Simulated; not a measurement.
# CO on a Ca(111) slab cut from the Fm-3m phase: a line through a two-coordinate scan, part 3 of 4

How does the energy of CO on a Ca(111) slab cut from the Fm-3m phase (8 atoms of substrate and one adsorbate in a 2 × 2 cell) vary with height of C9 above the plane of Ca5, at position of C9 along the long diagonal of the hexagonal surface cell, from above Ca5 = 6.01 Å?

DFT PBE, scalar-relativistic, plane waves, PAW. The steps go on from the part before.

**6. Point (6.01 Å, 3.63 Å)**

input.yaml reads:

```yaml
crystal:
  lattice:
    - [7.8132359319, 0.0, 0.0]
    - [-3.9066179659, 6.7664608028, 0.0]
    - [0.0, 0.0, 21.1477493937]
  atoms:
    - { symbol: Ca, position: [0.3333333333, 0.1666666667, 0.1891454228] }
    - { symbol: Ca, position: [0.3333333333, 0.6666666667, 0.1891454228] }
    - { symbol: Ca, position: [0.8333333333, 0.1666666667, 0.1891454228] }
    - { symbol: Ca, position: [0.8333333333, 0.6666666667, 0.1891454228] }
    - { symbol: Ca, position: [0.1666666667, 0.3333333333, 0.3308980669] }
    - { symbol: Ca, position: [0.1666666667, 0.8333333333, 0.3308980669] }
    - { symbol: Ca, position: [0.6666666667, 0.3333333333, 0.3308980669] }
    - { symbol: Ca, position: [0.6666666667, 0.8333333333, 0.3308980669] }
    - { symbol: C, position: [0.6111111111, -0.1111111111, 0.5025475381] }
    - { symbol: O, position: [0.6111111111, -0.1111111111, 0.5569268471] }
basis:
  ecutwfc: 420
kpoints:
  mp_grid: { grid: [6, 6, 1] }
hamiltonian:
  xc: pbe
scf:
  occupations: { method: gaussian, width: 0.1 }
output:
  forces: true
  eigenvalues: true
  write_density: true
  write_potential: true
  elf: true
  volumetric_format: npy
efield:
  axis: 3
  dipole_correction: true
  ramp_width: 0.04
```

Launch:

```console
$ dft run input.yaml --threads 4 --pin off --max-ram 12288MiB --backend cpu --events-out ev --progress --plain --runs-dir out
```

The log of the run:

```text
Warning: RAYON_NUM_THREADS=4 ignored (pool sized by the plan → 4); use --threads N
Engine: dft, x86_64-unknown-linux-gnu
Pseudopotentials: kind: paw
Pseudopotential: Ca, paw, valence charge 10, recommended cutoff 420 eV (normal), Ca.paw
Pseudopotential: C, paw, valence charge 4, recommended cutoff 420 eV (normal), C.paw
Pseudopotential: O, paw, valence charge 6, recommended cutoff 420 eV (normal), O.paw
Functional definition: PBE
  parameter kappa = 0.804
  parameter beta = 0.06672455060314922
  exchange = pbe_x(kappa = kappa, mu = beta*pi^2/3)
  correlation = pbe_c(beta = beta)
Crystal: 10 atoms, lattice volume = 1118.038 Å³
Basis set: ecut = 420 eV, 21773 PW (Γ), exchange–correlation on 108×108×288 points (8 copies of the dense FFT grid, shifted against one another)
Bands: 55, of which v1, the nominal top of the filled ones, is band 45 counted from 1 (44 counted from 0)
Symmetry: 2 space group operations
Space group: Cm (ITA 8), of the structure as read, at distance tolerance 1.0e-4 Å
k-points: 13 of 36 (time reversal used)
Non-local potential: Ca, projectors of the file, l = 0: 3, l = 1: 2, l = 2: 2
Non-local potential: C, projectors of the file, l = 0: 2, l = 1: 2, l = 2: 1
Non-local potential: O, projectors of the file, l = 0: 2, l = 1: 2, l = 2: 1
PAW form: soft (Blöchl's): semilocal exchange-correlation on the pseudo side does not see the compensation charge
PAW one-centre angular grid: Ca, 110 points (default); XC on 64 Gauss nodes
PAW one-centre angular grid: C, 110 points (default); XC on 64 Gauss nodes
PAW one-centre angular grid: O, 110 points (default); XC on 64 Gauss nodes
Initial density: superposition of atomic densities (neutral atoms: chi_scale 0, normalization atom), corrected by the library's trained network
Initial wavefunctions: pseudopotential atomic-orbital guess
Functional: x = pbe(κ = 0.804, μ = 0.2195149727645171), c = pbe(β = 0.06672455060314922)
SCF iter   1: F=—  HF=-15348.739026 eV  |F-HF|=—  |Δ(HF+E_count)|=         —  Δρ=2.22e-3  dr2=5.09e-1  ethr=1.77e-3  p=-0.359 e·Å  D=-5.81e-2 V/Å  ΔV_dip=1.23 eV  dr2_dipole=2.33e-1  V_vac-E_F(+/−)=4.11/2.88 eV  ⟨swp⟩=17.5  Hψ=5016  notcnv=0
efield: sawtooth ramp at fractional position 0.8530 (placed from the atoms, in the widest stretch of the axis that holds none; the zero of the levels goes with the place), width 0.0400; the density the first Hamiltonian is built on has a dipole p = -0.359 e·Å; the dipole correction subtracts the counter field D = -5.81e-2 V/Å, which shifts the + side's vacuum level by +1.23 eV against the − side's; the planar-averaged density in the ramp window peaks in size at 2.8e-5 e/Å³
preconditioner: auto → LDOS  [metal: Δε(μ)=0.026 eV  Ē_g=3.383 eV  σ=0.100 eV  W_gap=0.15  n_scr=108 (ndim 8)  ℏωp=5.2 eV  f_vac=0.569  D(μ)=8.82/eV (n_scr^D=38)  β→1.0]
SCF iter   2: F=—  HF=-15348.698303 eV  |F-HF|=—  |Δ(HF+E_count)|=   4.07e-2  Δρ=4.35e-3  dr2=1.55e0  ethr=5.66e-4  p=0.003 e·Å  D=5.59e-4 V/Å  ΔV_dip=-0.01 eV  dr2_dipole=6.83e-1  V_vac-E_F(+/−)=2.85/2.86 eV  ⟨swp⟩=4.5  Hψ=1369  notcnv=0  defer=14  recentre
SCF iter   3: F=—  HF=-15348.667017 eV  |F-HF|=—  |Δ(HF+E_count)|=   3.13e-2  Δρ=1.22e-3  dr2=1.90e-1  ethr=5.66e-4  p=-0.226 e·Å  D=-3.66e-2 V/Å  ΔV_dip=0.77 eV  dr2_dipole=7.12e-2  V_vac-E_F(+/−)=3.59/2.82 eV  ⟨swp⟩=4.8  Hψ=1236  notcnv=0  defer=2
SCF iter   4: F=—  HF=-15348.631191 eV  |F-HF|=—  |Δ(HF+E_count)|=   3.58e-2  Δρ=1.25e-3  dr2=1.85e-2  ethr=2.11e-4  p=-0.088 e·Å  D=-1.43e-2 V/Å  ΔV_dip=0.30 eV  dr2_dipole=4.15e-5  V_vac-E_F(+/−)=3.05/2.75 eV  ⟨swp⟩=3.2  Hψ=1117  notcnv=0  defer=5
SCF iter   5: F=—  HF=-15348.627885 eV  |F-HF|=—  |Δ(HF+E_count)|=   3.31e-3  Δρ=1.80e-4  dr2=3.26e-3  ethr=2.06e-5  p=-0.077 e·Å  D=-1.25e-2 V/Å  ΔV_dip=0.26 eV  dr2_dipole=1.30e-3  V_vac-E_F(+/−)=3.01/2.74 eV  ⟨swp⟩=2.2  Hψ=1143  notcnv=0  defer=5
SCF iter   6: F=—  HF=-15348.628059 eV  |F-HF|=—  |Δ(HF+E_count)|=   1.74e-4  Δρ=9.56e-5  dr2=8.26e-4  ethr=3.62e-6  p=-0.079 e·Å  D=-1.28e-2 V/Å  ΔV_dip=0.27 eV  dr2_dipole=4.41e-4  V_vac-E_F(+/−)=3.00/2.73 eV  ⟨swp⟩=2.2  Hψ=837  notcnv=0  defer=5
SCF iter   7: F=—  HF=-15348.628028 eV  |F-HF|=—  |Δ(HF+E_count)|=   3.08e-5  Δρ=1.95e-5  dr2=8.12e-6  ethr=9.18e-7  p=-0.084 e·Å  D=-1.37e-2 V/Å  ΔV_dip=0.29 eV  dr2_dipole=6.13e-7  V_vac-E_F(+/−)=3.02/2.73 eV  ⟨swp⟩=2.1  Hψ=885  notcnv=0  defer=5
SCF iter   8: F=—  HF=-15348.628458 eV  |F-HF|=—  |Δ(HF+E_count)|=   4.30e-4  Δρ=1.10e-5  dr2=2.88e-6  ethr=9.02e-9  p=-0.085 e·Å  D=-1.37e-2 V/Å  ΔV_dip=0.29 eV  dr2_dipole=3.64e-7  V_vac-E_F(+/−)=3.02/2.73 eV  ⟨swp⟩=3.0  Hψ=1271  notcnv=0  defer=4
SCF iter   9: F=—  HF=-15348.628459 eV  |F-HF|=—  |Δ(HF+E_count)|=   4.93e-7  Δρ=3.02e-6  dr2=3.06e-7  ethr=3.20e-9  p=-0.085 e·Å  D=-1.37e-2 V/Å  ΔV_dip=0.29 eV  dr2_dipole=7.29e-9  V_vac-E_F(+/−)=3.02/2.72 eV  ⟨swp⟩=2.0  Hψ=1190  notcnv=0  defer=4
SCF iter  10: F=-15348.628459 eV  HF=-15348.628459 eV  |F-HF|=1.84e-8  |Δ(HF+E_count)|=   2.36e-7  Δρ=1.11e-6  dr2=4.23e-8  ethr=1.11e-10  p=-0.085 e·Å  D=-1.38e-2 V/Å  ΔV_dip=0.29 eV  dr2_dipole=3.95e-10  V_vac-E_F(+/−)=3.02/2.72 eV  ⟨swp⟩=25.4  Hψ=6059  notcnv=0
WARN: efield: at this solve's end the planar-averaged density reaches 2.43e-5 e/Å³ inside the ramp window [0.8057, 0.9403] (bound 1e-5 e/Å³); the window's nearer edge stands 5.26 Å from this solve's nearest atom along the axis. Its work functions, free energy, forces, stress, dipole, levels and responses can be off, and this figure does not tell by how much. A short vacuum, a low `basis.ecutwfc` or `basis.ecutrho_ratio` and negative occupations (`scf.occupations.method`) can put density there. See the manual's quickstart, § The vacuum guard
SCF 1 converged in 10 iterations: F = -15348.628459 eV  dr2 = 4.23e-8
WARN: The output density's exchange-correlation potential varies sharply where the density is thin. Do not read a vacuum level from v_tot or v_xc, or from such a field of the output density. On a cell that repeats whose density bears no net charge and no dipole along the vacuum's axis use v_es (v_loc + v_h of the components); under efield.dipole_correction with no amplitude use v_es + v_field, which holds any external_charges[].barrier, or the levels of the report's work_function block, which leave it out; under a non-zero efield.amplitude the vacuum is tilted and has no level; on a cell that repeats and bears such a dipole with no correction it is tilted too, and efield.dipole_correction with no amplitude gives each side of its ramp a level where efield: is served; in a cell that repeats whose density bears a net charge (total_charge, or a fill off its count) it is curved and has none; of a slab under crystal.periodic whose density bears no net charge use v_es, which has a level on each side, short of where the two are joined; of another it falls or rises all the way out and has none; of a slab beside external_charges read slab_vacuum_level instead, which it has where they leave it neutral. The grid or the basis barely resolves most such structure, and the values can differ between equally converged runs; as a rule a tighter scf.convergence.dr2_threshold does not remove it. Where the density itself ripples (under the LDA too) a higher basis.ecutwfc lessens it. The files hold the spikes' plane waves up to the density's cutoff. Files: v_tot_of_output_density and the like, and their columns of v_z.tsv (output.write_potential); v_xc_of_output_density and the like, and their columns of v_comp_z.tsv (output.write_potential_components). Measured: with its Gaussian average of σ = 0.25 Å subtracted twice, the exchange-correlation potential is over 0.1 eV at 163 of the grid points where the equally averaged density (valence and model cores) is under 1e-3 e/Å³, and 0.186 eV at the most among them, at an averaged density of 1.5e-7 e/Å³. The input density's (outcome.potential() and, of a run that writes arrays, v_tot and v_xc) is over 0.1 eV, so measured, at 8 points of its own thin density, 0.153 eV at the most. See output.write_potential in the manual, Limitations
SCF converged after 10 iterations
Free energy (F): -15348.628459 eV
Harris-Foulkes:  -15348.628459 eV  (|F-HF|=1.84e-8)
Internal energy: -15348.567412 eV  (E = F + TS)
E sigma→0 (E₀):  -15348.597935 eV
Entropy (-TS):   -0.061047 eV (-6.105 meV/atom)
Fermi energy:    -0.179246 eV
Dipole field:    D = -0.013768 V/Å  (p = -0.085069 e·Å, saw-weighted, corrected)
Work function:   Φ+ = 3.0150 eV   Φ− = 2.7236 eV
Levels:          The Fermi level and band energies are counted from a zero that moves with the ramp; work functions are not
Vacuum region:   at the solve's end the planar-averaged density reaches 2.43e-5 e/Å³ inside the ramp window [0.8057, 0.9403] (bound 1e-5 e/Å³)
--- Per-component energies (eV) ---
  E_band       = -1956.807793
  E_kinetic    = 2455.010285
  E_local      = -28107.339570  (includes V_loc(G=0)·N_el)
  E_nonlocal   = 587.541675
  E_hartree    = 12583.004009
  E_xc         = -1201.647214
  E_vxc        = -1498.603430  (∫ρ·V_xc dr)
  E_paw        = -7122.413845  (= ΣΔE_a)
  E_vpaw       = -557.249054  (= ΣTr[D̂ρ^β])
  E_aug_tail   = 0.002387  (compensation charges beyond the density's cutoff)
  E_efield     = 0.000586  (sawtooth field / dipole correction)
  E_vefield    = -2.159215  (∫n·V_field dr)
  E_ewald      = 5457.274276
  E_smearing   = -0.061047  (= −TS)
  E_closure    = -0.000000  (closes the sum)
  Σ components = -15348.628459   (vs F -15348.628459, Δ=0.00e0)
--- Forces (eV/Å), atoms counted from 1 ---
  atom   1  Ca     0.00834474    -0.00481784     0.02440396
  atom   2  Ca     0.00885300     0.01014619     0.01422506
  atom   3  Ca    -0.00436036    -0.01274001     0.01422506
  atom   4  Ca    -0.01168954     0.00674896     0.02266179
  atom   5  Ca    -0.00110572     0.00063839    -0.00548488
  atom   6  Ca    -0.00427485    -0.00931809    -0.00474945
  atom   7  Ca     0.00593227     0.00836118    -0.00474945
  atom   8  Ca    -0.03008060     0.01736705     0.13519661
  atom   9  C      0.04738049    -0.02735514     0.84906955
  atom  10  O     -0.01899544     0.01096702    -1.04493850
  max |Σ_I F_I| component: 1.40e-4 eV/Å
--- Band table (eV; the first three rows and the last of 13) ---
  k-point 0: bands = ["-42.5591", "-42.5506", "-42.5465", "-42.5445", "-42.5405", "-42.5337", "-42.5312", "-42.5097", "-26.0871", "-23.6539", "-23.6184", "-23.6178", "-23.6157", "-23.5951", "-23.5930", "-23.5861", "-23.5548", "-23.5396", "-23.5392", "-23.5376", "-23.5294", "-23.5275", "-23.5200", "-23.4845", "-23.4834", "-23.4831", "-23.4600", "-23.4600", "-23.4570", "-23.4488", "-23.4480", "-23.4322", "-23.4304", "-11.2249", "-8.7471", "-8.7435", "-6.4322", "-3.8639", "-2.3738", "-1.0515", "-1.0513", "-1.0425", "-0.8661", "-0.8634", "-0.8604", "-0.1524", "-0.0142", "0.0204", "0.0306", "0.1755", "0.1919", "0.3993", "0.4487", "0.4513", "0.4968"]
  k-point 1: bands = ["-42.5587", "-42.5505", "-42.5468", "-42.5446", "-42.5404", "-42.5336", "-42.5314", "-42.5098", "-26.0871", "-23.6520", "-23.6226", "-23.6171", "-23.6122", "-23.5934", "-23.5917", "-23.5821", "-23.5542", "-23.5376", "-23.5365", "-23.5353", "-23.5263", "-23.5243", "-23.5178", "-23.4873", "-23.4860", "-23.4815", "-23.4646", "-23.4626", "-23.4576", "-23.4539", "-23.4502", "-23.4370", "-23.4328", "-11.2249", "-8.7472", "-8.7436", "-6.4315", "-3.7599", "-2.2728", "-1.6450", "-1.2401", "-1.2334", "-0.6095", "-0.6025", "-0.5535", "-0.1413", "-0.0769", "-0.0359", "0.0036", "0.2075", "0.2529", "0.4347", "0.4658", "0.4698", "0.5067"]
  k-point 2: bands = ["-42.5577", "-42.5504", "-42.5475", "-42.5447", "-42.5401", "-42.5335", "-42.5321", "-42.5098", "-26.0871", "-23.6469", "-23.6286", "-23.6161", "-23.6089", "-23.5897", "-23.5880", "-23.5740", "-23.5528", "-23.5342", "-23.5337", "-23.5243", "-23.5188", "-23.5150", "-23.5093", "-23.4935", "-23.4916", "-23.4775", "-23.4770", "-23.4719", "-23.4681", "-23.4583", "-23.4521", "-23.4514", "-23.4357", "-11.2249", "-8.7473", "-8.7439", "-6.4301", "-3.4549", "-2.3456", "-1.9777", "-1.4030", "-1.3946", "-0.9679", "-0.2989", "-0.2642", "-0.0907", "-0.0480", "-0.0141", "0.1214", "0.2638", "0.3697", "0.4287", "0.4634", "0.5238", "0.5914"]
  k-point 12: bands = ["-42.5574", "-42.5502", "-42.5465", "-42.5460", "-42.5395", "-42.5351", "-42.5312", "-42.5099", "-26.0871", "-23.6438", "-23.6302", "-23.6158", "-23.6114", "-23.5851", "-23.5848", "-23.5718", "-23.5511", "-23.5343", "-23.5325", "-23.5132", "-23.5127", "-23.5064", "-23.5009", "-23.4951", "-23.4932", "-23.4887", "-23.4845", "-23.4775", "-23.4755", "-23.4624", "-23.4586", "-23.4533", "-23.4351", "-11.2249", "-8.7477", "-8.7436", "-6.4293", "-2.9840", "-2.9564", "-1.5548", "-1.4929", "-1.4587", "-1.4406", "-0.2231", "-0.1441", "-0.0578", "0.0773", "0.0907", "0.1377", "0.2745", "0.3018", "0.4083", "0.4476", "0.5932", "0.7163"]
```

It took 16 s on 4 threads of AMD EPYC 9B14 (Zen 4), shared host; peak memory 2 GiB.

From the log: work function 3.02 eV (top face), 2.72 eV (bottom face); dipole along +c -0.085 e·Å per cell.

Plane-averaged electrostatic potential energy of an electron across the slab, counted from the Fermi level:

z (Å), V (eV) and a bar:
```
     0.00       2.71 #############################
     0.29       2.70 #############################
     0.59       2.68 #############################
     1.17       2.58 #############################
     1.47       2.47 #############################
     1.76       2.29 ############################
     2.06       1.98 ############################
     2.64       0.70 #########################
     2.94      -0.54 ######################
     3.23      -2.77 ################
     3.52      -6.26 ########
     3.82      -9.21 #
     4.41      -6.75 #######
     4.70      -2.93 ################
     4.99      -0.27 ######################
     5.29       0.92 #########################
     5.87       0.40 ########################
     6.17      -1.53 ###################
     6.46      -5.02 ###########
     6.76      -8.54 ###
     7.05      -9.72 
     7.64      -4.24 #############
     7.93      -1.36 ####################
     8.22       0.22 #######################
     8.52       1.21 ##########################
     9.11       2.27 ############################
     9.40       2.51 #############################
     9.69       2.55 #############################
     9.99       2.31 ############################
    10.57       0.87 #########################
    10.87       1.13 ##########################
    11.16       1.76 ###########################
    11.46       1.61 ###########################
    11.75       1.43 ##########################
    12.34       2.50 #############################
    12.63       2.89 ##############################
    12.92       2.98 ##############################
    13.22       3.00 ##############################
    13.80       3.01 ##############################
    14.10       3.01 ##############################
    14.39       3.01 ##############################
    14.69       3.01 ##############################
    14.98       3.01 ##############################
    15.57       3.01 ##############################
    15.86       3.02 ##############################
    16.15       3.02 ##############################
    16.45       3.02 ##############################
    17.04       3.02 ##############################
    17.33       3.02 ##############################
    17.62       3.02 ##############################
```

Axes a, b and c in the maps are those of this run's conventional cell (a, b, c = 13.533, 7.813, 21.148 Å).

Density in a lattice plane of the grid's cell (edges 13.53 and 21.15 Å, at 0.250 of the third edge), which holds Ca and C and O.

Ten even steps from '0' (0.00 e/Å³) to '9' (6.26 e/Å³):
```
0000000000000000
0000000000000000
0000000000000000
0000000000000000
0000000000000000
0000000000000000
0000000000000000
0000000000000000
0000029000000000
0000012000000000
0000000000000000
0000000000000000
0000003600000036
0000001200000012
0000000000000000
0840000008400000
0100000001000000
0000000000000000
0000000000000000
0000000000000000
```
Columns run along the first of these edges and rows up along the second, over one cell in 16 and 20 even steps from the bottom left corner. Atoms in the plane (fractional): Ca at (0.08, 0.19), Ca at (0.58, 0.19), Ca at (0.92, 0.33), Ca at (0.42, 0.33), C at (0.36, 0.50), O at (0.36, 0.56).

ELF in the same plane.

Ten even steps from ' ' (0.00) to '@' (0.95):
```
                                
                                
                                
                                
                                
                                
                                
        ..##%%==                
        ..##++++                
        --##::**                
..::..    %%@@==  ..............
..****++--      ..****++**--    
..####**##  %%%%..##**++##..%%%%
  ****++##::**%%  ****++**..**%%
::    ==++++----::    ==**++----
..%%%%..##++****..%%%%..##++****
  ##==..##**####  ##==..##**####
::  ..--====++++--  ..--========
            ....                
                                
```
Columns run along the first of these edges and rows up along the second, over one cell in 16 and 20 even steps from the bottom left corner. Atoms in the plane (fractional): Ca at (0.08, 0.19), Ca at (0.58, 0.19), Ca at (0.92, 0.33), Ca at (0.42, 0.33), C at (0.36, 0.50), O at (0.36, 0.56).

Both are smooth fields of the valence electrons: close to the nuclei they are not physical.

The highest ELF values outside the cores: 1.00 beside C, off the lines to its neighbours, 0.8 Å from C; 0.91 beside O, off the lines to its neighbours, 0.6 Å from O; 0.85 on the C–O line, 0.5 Å from C.

[end of part 3 of 4]
